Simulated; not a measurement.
# GeH₃+ (triplet): one geometry, many settings

Aim: run GeH₃+ (triplet) at one geometry under a spread of methods and options, and see what each costs and gives.

The runs use an electronic-structure code, Gaussian basis; the settings change from run to run.

23 further runs of the same task are left out: 2 for a known fault of the program, 10 that didn't finish, 11 set aside as unsound or not needed.

### 1 The system

The geometry is a PBE0/def2-TZVP stationary point (not a proven minimum) of the parent state, kept for this charge and spin. No spin-orbit coupling is included. The filled d shell of Ge may be among the frozen orbitals whatever the setting's name suggests; the logs give the count.

4 atoms, charge 1, spin multiplicity 3.

Atoms are counted from 1 here; the program's logs count them from 0.

Bond lengths: Ge1–H2 1.539 Å, Ge1–H3 1.539 Å, Ge1–H4 1.539 Å. Angles: H2–Ge1–H3 111.2°, H2–Ge1–H4 111.2°, H3–Ge1–H4 111.2°.

As a file:

```
Ge    0.0000    0.0000   -0.0187
H     1.4650    0.0169    0.4526
H    -0.7483    1.2611    0.4484
H    -0.7191   -1.2778    0.4488
```

### 2 MRCISD+Q(relaxed)(6,4)/STO-3G

in.yaml

```yaml
crystal:
  periodic: [false, false, false]
  atoms:
    - {symbol: Ge, position_ang: [0.000034, -0.000003, -0.018730]}
    - {symbol: H, position_ang: [1.465006, 0.016889, 0.452573]}
    - {symbol: H, position_ang: [-0.748285, 1.261093, 0.448403]}
    - {symbol: H, position_ang: [-0.719150, -1.277779, 0.448837]}
basis:
  gaussian: {orbitals: STO-3G, point_charges: [{charge: -0.50, position_ang: [5.189, 0.782, 0.981]}]}
total_charge: 1
magnetization: {spin_polarized: false, initial_magnetization: 2}
correlation: {method: fic_mrcisd_q_relaxed, electrons: all, active_space: {window: {electrons: 6, orbitals: 4}}}
scf: {lower_state_search: full}
```

On the command line:

```
dft run in.yaml --threads 1 --pin off --events-out ev --progress --plain --max-ram 2393MiB
```

Standard output (excerpt; [...] marks lines left out):

```text
Functional definition: HF
  name "HF"
  cite "Fock, Z. Phys. 61, 126 (1930) doi:10.1007/BF01340294"
  parent pbe
[...]
216 factors; integrals over basis functions are off by at most 2.1e-5 eV
[...]
mean field -55868.17516892 eV, -2053.1175686485 hartree, gradient 5.7e-6 eV, S^2 2.000000; 6 other end points of the search recorded, 0 dependent functions left out
reference -55868.17516892 eV, -2053.1175686485 hartree; 18, 16 occupied and 3, 5 virtual orbitals, 216 factors
state -55868.17516894 eV, -2053.1175686491 hartree
contracted CI cycle   1: correlation 0.00000000 eV, 0.0000000000 hartree, residual 7.10e0 eV
contracted CI cycle   2: correlation -1.28125684 eV, -0.0470853204 hartree, residual 2.86e0 eV
contracted CI cycle   3: correlation -1.44732258 eV, -0.0531881237 hartree, residual 8.64e-1 eV
contracted CI cycle   4: correlation -1.46727424 eV, -0.0539213339 hartree, residual 4.91e-1 eV
contracted CI cycle   5: correlation -1.47303727 eV, -0.0541331213 hartree, residual 2.60e-1 eV
contracted CI cycle   6: correlation -1.47413786 eV, -0.0541735672 hartree, residual 1.03e-1 eV
contracted CI cycle   7: correlation -1.47436320 eV, -0.0541818483 hartree, residual 4.60e-2 eV
contracted CI cycle   8: correlation -1.47441222 eV, -0.0541836496 hartree, residual 2.80e-2 eV
contracted CI cycle   9: correlation -1.47442501 eV, -0.0541841196 hartree, residual 1.14e-2 eV
contracted CI cycle  10: correlation -1.47442708 eV, -0.0541841959 hartree, residual 4.40e-3 eV
contracted CI cycle  11: correlation -1.47442740 eV, -0.0541842074 hartree, residual 1.68e-3 eV
state -55868.17516894 eV, -2053.1175686491 hartree; corrected -55869.74128933 eV, -2053.1751225122 hartree
Total energy: -55869.74128933 eV, -2053.1751225122 hartree
```

Wall time 2.9 s (1 thread of Intel Xeon at 2.50GHz, shared host).

From the report: 16 determinants; active occupations 2.00, 2.00, 1.00, 1.00.

### 3 CASCI(4,3)/6-31G*

in.yaml

```yaml
crystal:
  periodic: [false, false, false]
  atoms:
    - {symbol: Ge, position_ang: [0.000034, -0.000003, -0.018730]}
    - {symbol: H, position_ang: [1.465006, 0.016889, 0.452573]}
    - {symbol: H, position_ang: [-0.748285, 1.261093, 0.448403]}
    - {symbol: H, position_ang: [-0.719150, -1.277779, 0.448837]}
basis:
  gaussian: {orbitals: "6-31G*"}
total_charge: 1
magnetization: {spin_polarized: false, initial_magnetization: 2}
correlation: {active_space: {window: {electrons: 4, orbitals: 3}, fixed_orbitals: true}}
```

Launched as before.

Standard output:

```text
Functional definition: HF
  name "HF"
  cite "Fock, Z. Phys. 61, 126 (1930) doi:10.1007/BF01340294"
  parent pbe
  exchange = exact_x
  correlation = 0
406 factors; integrals over basis functions are off by at most 3.6e-4 eV
mean field evaluation 1: about -56499.2853 eV, gradient 9.0e0 eV
mean field evaluation 2: about -56499.2856 eV, gradient 9.0e0 eV
mean field evaluation 4: about -56500.0309 eV, gradient 1.9e0 eV
mean field evaluation 8: about -56500.1098 eV, gradient 9.6e-2 eV
mean field evaluation 16: about -56499.8800 eV, gradient 3.4e-2 eV
mean field evaluation 32: about -56499.8799 eV, gradient 3.4e-2 eV
mean field -56500.10988128 eV, -2076.3407409869 hartree, gradient 1.1e-6 eV, S^2 2.000000; 4 other end points of the search recorded, 0 dependent functions left out
reference -56500.10988128 eV, -2076.3407409869 hartree; 18, 16 occupied and 23, 25 virtual orbitals, 406 factors
state -56500.10988128 eV, -2076.3407409869 hartree
Total energy: -56500.10988128 eV, -2076.3407409869 hartree
```

Wall time 2.1 s (1 thread of Intel Xeon at 2.50GHz, shared host).

From the report: 9 determinants; active occupations 2.00, 1.00, 1.00. With so small a space the active step adds no correlation: the energy is the mean field's.

### 4 CASSCF(2,3)/def2-SVP

Edit in.yaml of step 3 so:

```diff
@@ -8,5 +8,5 @@
 basis:
-  gaussian: {orbitals: "6-31G*"}
+  gaussian: {orbitals: def2-SVP}
 total_charge: 1
 magnetization: {spin_polarized: false, initial_magnetization: 2}
-correlation: {active_space: {window: {electrons: 4, orbitals: 3}, fixed_orbitals: true}}
+correlation: {active_space: {window: {electrons: 2, orbitals: 3}}}
```

Same command.

Standard output:

```text
Functional definition: HF
  name "HF"
  cite "Fock, Z. Phys. 61, 126 (1930) doi:10.1007/BF01340294"
  parent pbe
  exchange = exact_x
  correlation = 0
469 factors; integrals over basis functions are off by at most 1.4e-3 eV
mean field evaluation 1: about -56500.0899 eV, gradient 9.0e0 eV
mean field evaluation 2: about -56500.0907 eV, gradient 9.0e0 eV
mean field evaluation 4: about -56500.8693 eV, gradient 1.9e0 eV
mean field evaluation 8: about -56500.9524 eV, gradient 1.1e-1 eV
mean field evaluation 16: about -56500.7074 eV, gradient 4.1e-2 eV
mean field evaluation 32: about -56500.7079 eV, gradient 3.8e-2 eV
mean field -56500.95260820 eV, -2076.3717106303 hartree, gradient 1.2e-6 eV, S^2 2.000000; 4 other end points of the search recorded, 0 dependent functions left out
reference -56500.95260820 eV, -2076.3717106303 hartree; 18, 16 occupied and 29, 31 virtual orbitals, 469 factors
state -56500.95260820 eV, -2076.3717106303 hartree
Total energy: -56500.95260820 eV, -2076.3717106303 hartree
```

Run time: 7.5 s. Hardware: 1 thread of Intel Xeon at 2.50GHz, shared host.

From the report: 9 determinants; active occupations 1.00, 1.00, 0.00. With so small a space the active step adds no correlation: the energy is the mean field's.

### 5 HF/def2-SVP

Edit in.yaml of step 4 so:

```diff
@@ -11,2 +11,4 @@
 magnetization: {spin_polarized: false, initial_magnetization: 2}
-correlation: {active_space: {window: {electrons: 2, orbitals: 3}}}
+hamiltonian: {xc: hf}
+scf: {lower_state_search: light}
+output: {orbitals: {seedname: orbitals}}
```

The command is unchanged.

Standard output:

```text
Functional definition: HF
  name "HF"
  cite "Fock, Z. Phys. 61, 126 (1930) doi:10.1007/BF01340294"
  parent pbe
  exchange = exact_x
  correlation = 0
469 factors; integrals over basis functions are off by at most 1.4e-3 eV
mean field evaluation 1: about -56500.0899 eV, gradient 9.0e0 eV
mean field evaluation 2: about -56500.0907 eV, gradient 9.0e0 eV
mean field evaluation 4: about -56500.8693 eV, gradient 1.9e0 eV
mean field evaluation 8: about -56500.9524 eV, gradient 1.1e-1 eV
mean field evaluation 16: about -56500.7070 eV, gradient 3.6e-1 eV
mean field evaluation 32: about -56500.6428 eV, gradient 3.4e0 eV
mean field -56500.95260820 eV, -2076.3717106303 hartree, gradient 4.4e-5 eV, S^2 2.000000; 3 other end points of the search recorded, 0 dependent functions left out
reference -56500.95260820 eV, -2076.3717106303 hartree; 18, 16 occupied and 29, 31 virtual orbitals, 469 factors
Total energy: -56500.95260820 eV, -2076.3717106303 hartree
```

Run time: 1.8 s. Hardware: 1 thread of Intel Xeon at 2.50GHz, shared host.

### 6 BCCD/def2-SVPD

Edit in.yaml of step 5 so:

```diff
@@ -8,7 +8,6 @@
 basis:
-  gaussian: {orbitals: def2-SVP}
+  gaussian: {orbitals: def2-SVPD}
 total_charge: 1
 magnetization: {spin_polarized: false, initial_magnetization: 2}
-hamiltonian: {xc: hf}
-scf: {lower_state_search: light}
-output: {orbitals: {seedname: orbitals}}
+hamiltonian: {xc: {name: PBE0}}
+correlation: {method: bccd, electrons: outside_noble_gas}
```

Launched as before.

Standard output (excerpt; [...] marks lines left out):

```text
Functional definition: PBE0
  name "PBE0"
  cite "Adamo & Barone, J. Chem. Phys. 110, 6158 (1999) doi:10.1063/1.478522"
  cite "Perdew, Burke & Ernzerhof, Phys. Rev. Lett. 77, 3865 (1996) doi:10.1103/PhysRevLett.77.3865"
  parent pbe
[...]
603 factors; integrals over basis functions are off by at most 1.3e-3 eV
[...]
mean field -56538.91447568 eV, -2077.7667835285 hartree, gradient 2.2e-6 eV, S^2 2.000000; 5 other end points of the search recorded, 0 dependent functions left out
[...]
14 core orbitals not correlated: weight in the atoms' cores, before any rotation towards them, 0.999 or more for the frozen orbitals, at most 0.001 for the correlated occupied ones
reference -56500.56491552 eV, -2076.3574631870 hartree; 4, 2 occupied and 44, 46 virtual orbitals, 603 factors
second order -2.24313976 eV of doubles, -0.22804288 eV of singles
cycle   1  -2.86760229 eV  change   -4.0e-1 eV  update   5.2e-2
[...]
cycle  11  -3.03325014 eV  change    2.4e-7 eV  update   2.6e-6
Total energy: -56503.59816566 eV, -2076.4689330736 hartree
```

It took 20 s on 1 thread of Intel Xeon at 2.50GHz, shared host.

From the report: correlation -3.0333 eV; largest double amplitude 0.04.

### 7 CCSDT(Q) on ROHF/STO-3G

Edit in.yaml of step 6 so:

```diff
@@ -8,6 +8,6 @@
 basis:
-  gaussian: {orbitals: def2-SVPD}
+  gaussian: {orbitals: STO-3G}
 total_charge: 1
 magnetization: {spin_polarized: false, initial_magnetization: 2}
-hamiltonian: {xc: {name: PBE0}}
-correlation: {method: bccd, electrons: outside_noble_gas}
+correlation: {method: ccsdt_q, electrons: all, diis_vectors: 12}
+accuracy: high
```

Launched as before.

Standard output:

```text
Functional definition: HF
  name "HF"
  cite "Fock, Z. Phys. 61, 126 (1930) doi:10.1007/BF01340294"
  parent pbe
  exchange = exact_x
  correlation = 0
264 factors; integrals over basis functions are off by at most 6.5e-9 eV
mean field evaluation 1: about -55866.1695 eV, gradient 6.4e0 eV
mean field evaluation 2: about -55866.1772 eV, gradient 6.4e0 eV
mean field evaluation 4: about -55866.6308 eV, gradient 1.1e0 eV
mean field evaluation 8: about -55866.6709 eV, gradient 6.9e-3 eV
mean field evaluation 16: about -55866.6519 eV, gradient 5.1e-1 eV
mean field evaluation 32: about -55866.6718 eV, gradient 4.4e-4 eV
mean field evaluation 64: about -55866.5059 eV, gradient 3.2e-4 eV
mean field evaluation 96: about -55863.0140 eV, gradient 4.0e-3 eV
mean field evaluation 128: about -55862.3992 eV, gradient 3.5e-3 eV
mean field evaluation 160: about -55863.0140 eV, gradient 2.2e-3 eV
mean field evaluation 192: about -55866.5059 eV, gradient 2.9e-2 eV
mean field -55866.67089080 eV, -2053.0622874475 hartree, gradient 3.6e-8 eV, S^2 2.000000; 7 other end points of the search recorded, 0 dependent functions left out
mean field evaluation 224: about -55866.7609 eV, gradient 2.0e-2 eV
determinant -55866.67089080 eV, -2053.0622874475 hartree, with singles and doubles -55868.23572991 eV, -2053.1197942238 hartree
determinant -55866.50594503 eV, -2053.0562258020 hartree, with singles and doubles -55868.24449370 eV, -2053.1201162872 hartree
determinant -55866.67089080 eV, -2053.0622874475 hartree, with singles and doubles -55868.23627625 eV, -2053.1198143016 hartree
determinant -55866.50594503 eV, -2053.0562258020 hartree, with singles and doubles -55868.24464073 eV, -2053.1201216906 hartree
mean field evaluation 256: about -55866.5059 eV, gradient 2.8e-8 eV
reference -55866.50594503 eV, -2053.0562258020 hartree; 18, 16 occupied and 3, 5 virtual orbitals, 264 factors
second order -1.01588123 eV of doubles, -0.11206023 eV of singles
cycle   1  -1.48541928 eV  change   -3.5e-1 eV  update   6.3e-2
cycle   2  -1.73328213 eV  change   -2.5e-1 eV  update   3.0e-2
cycle   3  -1.75578274 eV  change   -2.3e-2 eV  update   1.4e-2
cycle   4  -1.77155957 eV  change   -1.6e-2 eV  update   8.0e-3
cycle   5  -1.77509968 eV  change   -3.5e-3 eV  update   4.8e-3
cycle   6  -1.77577914 eV  change   -6.8e-4 eV  update   3.2e-3
cycle   7  -1.77505622 eV  change    7.2e-4 eV  update   1.2e-3
cycle   8  -1.77512523 eV  change   -6.9e-5 eV  update   7.4e-4
cycle   9  -1.77546386 eV  change   -3.4e-4 eV  update   2.4e-4
cycle  10  -1.77541789 eV  change    4.6e-5 eV  update   1.3e-4
cycle  11  -1.77533044 eV  change    8.7e-5 eV  update   5.0e-5
cycle  12  -1.77532673 eV  change    3.7e-6 eV  update   2.3e-5
cycle  13  -1.77534241 eV  change   -1.6e-5 eV  update   9.0e-6
cycle  14  -1.77533981 eV  change    2.6e-6 eV  update   4.4e-6
cycle  15  -1.77534125 eV  change   -1.4e-6 eV  update   2.8e-6
cycle  16  -1.77533972 eV  change    1.5e-6 eV  update   2.0e-6
cycle  17  -1.77533954 eV  change    1.8e-7 eV  update   9.0e-7
cycle  18  -1.77534007 eV  change   -5.3e-7 eV  update   5.4e-7
cycle  19  -1.77534012 eV  change   -5.6e-8 eV  update   2.6e-7
cycle  20  -1.77534005 eV  change    7.1e-8 eV  update   1.4e-7
cycle  21  -1.77533999 eV  change    5.7e-8 eV  update   5.3e-8
cycle  22  -1.77534002 eV  change   -2.6e-8 eV  update   2.8e-8
cycle  23  -1.77534001 eV  change    7.4e-9 eV  update   3.6e-8
cycle  24  -1.77534002 eV  change   -3.4e-9 eV  update   1.4e-8
cycle  25  -1.77534002 eV  change   5.7e-10 eV  update   9.0e-9
cycle  26  -1.77534002 eV  change   -2.3e-9 eV  update   4.4e-9
cycle  27  -1.77534002 eV  change  -4.5e-10 eV  update   1.6e-9
perturbative correction -0.00046707 eV, -0.0000171645 hartree
Total energy: -55868.28175212 eV, -2053.1214855088 hartree
```

Wall time 78 s (1 thread of Intel Xeon at 2.50GHz, shared host); peak memory 1.1 GiB.

From the report: correlation -1.7758 eV; T1 0.013; largest double amplitude 0.09.

### 8 All runs side by side

```
                                                level         correlated  functions  energy (eV)   time
MRCISD+Q(relaxed)(6,4)/STO-3G (beside a point charge)                all         21  -55869.7413  2.9 s
                                    CASCI(4,3)/6-31G*                            41  -56500.1099  2.1 s
                                 CASSCF(2,3)/def2-SVP                            47  -56500.9526  7.5 s
                                          HF/def2-SVP                            47  -56500.9526  1.8 s
                    BCCD/def2-SVPD (on PBE0 orbitals)  outside noble gas         62  -56503.5982   20 s
                              CCSDT(Q) on ROHF/STO-3G                all         21  -55868.2818   78 s
```

### 9 Summary of results

| quantity | value |
| --- | --- |
| runs | 6 |
| quickest | HF/def2-SVP, 1.8 s |
| slowest | CCSDT(Q) on ROHF/STO-3G, 78 s |

Total energies in different bases, with other cores or another treatment of relativity can't be set against each other. CCSDT(Q) on ROHF/STO-3G took 44 times as long as HF/def2-SVP; the jobs differ in more than the method.
